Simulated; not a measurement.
# C₃H₈CdO₂: one molecule under many settings, part 2 of 2

Gaussian basis; the settings change from run to run. Earlier steps stand in the parts before.

### 7 B2GP-PLYP/x2c-TZVPPall

This run has unrestricted orbitals, relativity set to none, the search for lower states set to off.

Input file in.yaml:

```yaml
crystal:
  periodic: [false, false, false]
  atoms:
    - {symbol: C, position_ang: [-1.749473, 0.053982, 1.156436]}
    - {symbol: C, position_ang: [-0.568536, -0.412354, 0.323984]}
    - {symbol: C, position_ang: [0.748629, -0.091579, 1.011338]}
    - {symbol: O, position_ang: [-0.678513, 0.197837, -0.936447]}
    - {symbol: Cd, position_ang: [0.808063, 0.202703, -2.217619]}
    - {symbol: O, position_ang: [2.147417, 0.183952, -3.648599]}
    - {symbol: H, position_ang: [-1.696803, 1.135414, 1.307585]}
    - {symbol: H, position_ang: [-2.683441, -0.172871, 0.640198]}
    - {symbol: H, position_ang: [-1.762292, -0.436789, 2.133194]}
    - {symbol: H, position_ang: [-0.637623, -1.508596, 0.218997]}
    - {symbol: H, position_ang: [0.808695, -0.545293, 2.004097]}
    - {symbol: H, position_ang: [1.597998, -0.473997, 0.430610]}
    - {symbol: H, position_ang: [0.861952, 0.991254, 1.119145]}
    - {symbol: H, position_ang: [2.803925, 0.876337, -3.542918]}
basis:
  gaussian: {orbitals: x2c-TZVPPall}
magnetization: {spin_polarized: true, initial_magnetization: 0}
hamiltonian: {xc: {name: B2GP-PLYP}, pseudopotentials: {relativity: none}}
scf: {lower_state_search: off}
output: {forces: true}
```

The run is started by

```console
$ dft run in.yaml --threads 2 --pin off --events-out ev --progress --plain --max-ram 20480MiB --backend cuda --devices 0, --max-vram 18GiB
```

Log:

```text
Functional definition: B2GP-PLYP
  name "B2GP-PLYP"
  cite "Karton, Tarnopolsky, Lamère, Schatz & Martin, J. Phys. Chem. A 112, 12868 (2008) doi:10.1021/jp801805p"
  cite "Becke, Phys. Rev. A 38, 3098 (1988) doi:10.1103/PhysRevA.38.3098"
  cite "Lee, Yang & Parr, Phys. Rev. B 37, 785 (1988) doi:10.1103/PhysRevB.37.785"
  parameter a = 0.65
  parameter c = 0.36
  exchange = (1 - a)*b88_x + a*exact_x
  correlation = (1 - c)*lyp_c + c*(mp2_os + mp2_ss)
these checks for a lower state are left out or cut short: starts, cluster_reference, orbital_swaps, neighbouring_geometries, increment
2138 factors; integrals over basis functions are off by at most 9.8e-4 eV
mean field evaluation 1: about -153848.3526 eV, gradient 5.3e1 eV
mean field evaluation 2: about -153848.5690 eV, gradient 5.3e1 eV
mean field evaluation 4: about -153859.2553 eV, gradient 7.6e0 eV
mean field evaluation 8: about -153859.4830 eV, gradient 4.4e-1 eV
mean field evaluation 16: about -153859.4838 eV, gradient 5.1e-4 eV
mean field -153859.48383942 eV, -5654.2317413949 hartree, gradient 8.1e-6 eV, S^2 0.000000; 0 other end points of the search recorded, 0 dependent functions left out
19 core orbitals not correlated: weight in the atoms' cores, before any rotation towards them, 1.000 or more for the frozen orbitals, at most 0.000 for the correlated occupied ones
reference -153859.48399225 eV, -5654.2317470112 hartree; 26, 26 occupied and 301, 301 virtual orbitals, 2138 factors
second order -53.15404276 eV of doubles, -0.00000000 eV of singles
the calculation of the forces begins
WARN: the results are in doubt because the basis set is contracted for relativity, which is off
Total energy: -153878.61944764 eV, -5654.9349620265 hartree
Atom 0 at    -1.749473     0.053982     1.156436 Å, force    -0.022906    -0.204775    -0.443921 eV/Å
Atom 1 at    -0.568536    -0.412354     0.323984 Å, force    -0.172374     0.261619    -0.387034 eV/Å
Atom 2 at     0.748629    -0.091579     1.011338 Å, force     0.078914     0.029631    -0.134219 eV/Å
Atom 3 at    -0.678513     0.197837    -0.936447 Å, force     5.555741     0.097783    -0.710047 eV/Å
Atom 4 at     0.808063     0.202703    -2.217619 Å, force    -4.300670    -1.185622    -0.217473 eV/Å
Atom 5 at     2.147417     0.183952    -3.648599 Å, force    -1.393010     1.131193     3.659990 eV/Å
Atom 6 at    -1.696803     1.135414     1.307585 Å, force    -0.171773    -0.180619    -0.348875 eV/Å
Atom 7 at    -2.683441    -0.172871     0.640198 Å, force     0.174537     0.149889    -0.040456 eV/Å
Atom 8 at    -1.762292    -0.436789     2.133194 Å, force    -0.063682     0.103091    -0.139308 eV/Å
Atom 9 at    -0.637623    -1.508596     0.218997 Å, force     0.139056     0.328375    -0.226656 eV/Å
Atom 10 at     0.808695    -0.545293     2.004097 Å, force    -0.005081     0.046078    -0.146268 eV/Å
Atom 11 at     1.597998    -0.473997     0.430610 Å, force    -0.102870    -0.008737     0.162755 eV/Å
Atom 12 at     0.861952     0.991254     1.119145 Å, force    -0.040779    -0.176022    -0.275407 eV/Å
Atom 13 at     2.803925     0.876337    -3.542918 Å, force     0.324895    -0.391884    -0.753080 eV/Å
Dipole moment:     0.192271     0.102723     0.292658 e Å
In doubt: the basis set is contracted for relativity, which is off
Checks for a lower state left out: starts, cluster_reference, orbital_swaps, neighbouring_geometries, increment
```

Run time: 7 s. Hardware: 1 × H100 (card shared with other runs) with 2 threads of AMD EPYC 7R13, shared host; peak host memory 2.4 GiB.

Largest force 5.602 eV/Å, dipole 1.75 D, ⟨S²⟩ 0.000. The log holds a warning on this run.

### 8 HSE06/def2-TZVP

This run has charge -1, multiplicity 2, D3(BJ) dispersion.

Changes to in.yaml since step 7:

```diff
@@ -18,6 +18,5 @@
 basis:
-  gaussian: {orbitals: x2c-TZVPPall}
-magnetization: {spin_polarized: true, initial_magnetization: 0}
-hamiltonian: {xc: {name: B2GP-PLYP}, pseudopotentials: {relativity: none}}
-scf: {lower_state_search: off}
-output: {forces: true}
+  gaussian: {orbitals: def2-TZVP}
+total_charge: -1
+magnetization: {spin_polarized: true, initial_magnetization: 1}
+hamiltonian: {xc: {name: HSE06}, dispersion: d3bj}
```

The run is started by

```console
$ dft run in.yaml --threads 2 --pin off --events-out ev --progress --plain --max-ram 20480MiB --backend cpu
```

Log:

```text
Functional definition: HSE06
  name "HSE06"
  cite "Heyd, Scuseria & Ernzerhof, J. Chem. Phys. 118, 8207 (2003) doi:10.1063/1.1564060"
  cite "Krukau, Vydrov, Izmaylov & Scuseria, J. Chem. Phys. 125, 224106 (2006) doi:10.1063/1.2404663"
  cite "Heyd & Scuseria, J. Chem. Phys. 120, 7274 (2004) doi:10.1063/1.1668634"
  cite "Ernzerhof & Perdew, J. Chem. Phys. 109, 3313 (1998) doi:10.1063/1.476928"
  cite "Perdew, Burke & Ernzerhof, Phys. Rev. Lett. 77, 3865 (1996) doi:10.1103/PhysRevLett.77.3865"
  parent pbe
  parameter a = 0.25
  parameter omega = 0.11/bohr
  # The whole range is PBE's own exchange, as in plane waves. The composition of these papers is wPBEh.
  exchange = pbe_x - a*pbe_x_sr(omega) + a*exact_x_sr(omega)
  correlation = pbe_c
1614 factors; their error is unknown
110 factors; integrals over basis functions are off by at most 1.0e-6 eV
mean field evaluation 1: about -11884.5085 eV, gradient 4.9e1 eV
mean field evaluation 2: about -11833.4894 eV, gradient 1.1e2 eV
mean field evaluation 4: about -11894.1954 eV, gradient 7.8e0 eV
mean field evaluation 8: about -11894.4289 eV, gradient 1.1e-1 eV
mean field evaluation 16: about -11894.4917 eV, gradient 3.1e-3 eV
mean field evaluation 32: about -11894.3676 eV, gradient 1.5e0 eV
mean field -11894.49171971 eV, -437.1145083231 hartree, gradient 2.8e-5 eV, S^2 0.751904; 6 other end points of the search recorded, 0 dependent functions left out
reference -11894.49177695 eV, -437.1145104268 hartree; 32, 31 occupied and 211, 212 virtual orbitals, 1614 factors
Total energy: -11894.69160839 eV, -437.1218540969 hartree
```

Wall time 24 s (2 threads of AMD EPYC 7R13, shared host); peak memory 1.1 GiB.

⟨S²⟩ 0.752.

### 9 The runs in one table

| level | charge | multiplicity | geometry | functions | energy (eV) | time |
| --- | --- | --- | --- | --- | --- | --- |
| r2SCANh/def2-TZVPP | -1 | 2 | relaxed | 323 | -11900.520 | 14 s |
| wB97/ANO-RCC-VTZP | 0 | 1 | scaled | 330 | -159570.789 | 8 s |
| r2SCAN50/def2-TZVPP | 0 | 1 | relaxed | 323 | -11897.810 | 2.9 s |
| revPBE/STO-3G | 0 | 1 | relaxed | 60 | -154540.129 | 1.9 s |
| B3LYP5/STO-3G | 0 | 1 | relaxed | 60 | -154540.325 | 1.5 s |
| B2GP-PLYP/x2c-TZVPPall | 0 | 1 | relaxed | 346 | -153878.619 | 7 s |
| HSE06/def2-TZVP | -1 | 2 | relaxed | 243 | -11894.692 | 24 s |

### 10 Outcome

What follows sums up all 2 parts.

| quantity | value |
| --- | --- |
| runs | 7 |
| quickest | B3LYP5/STO-3G, 1.5 s |
| slowest | HSE06/def2-TZVP, 24 s |
| spread of total energies, same state and geometry | 142642.5 eV |
| dipole, same state and geometry | 1.15 to 1.90 D |

**Reading.** HSE06/def2-TZVP took 16 times as long as B3LYP5/STO-3G. The jobs differ in tasks and options as well as level. The totals spread over 142643 eV; they can't be compared across methods or bases. Some of these runs are scalar-relativistic and others not, which shifts the totals of all-electron atoms past neon by eV; core potentials, where a basis has them, take the core out of the total altogether. At the PBE0-D4/def2-TZVP geometry and in the same state, runs without warnings or point charges leave forces up to 6.15 eV/Å (revPBE/STO-3G). At that geometry and state the dipole changes by 65 % between the lowest and highest value.
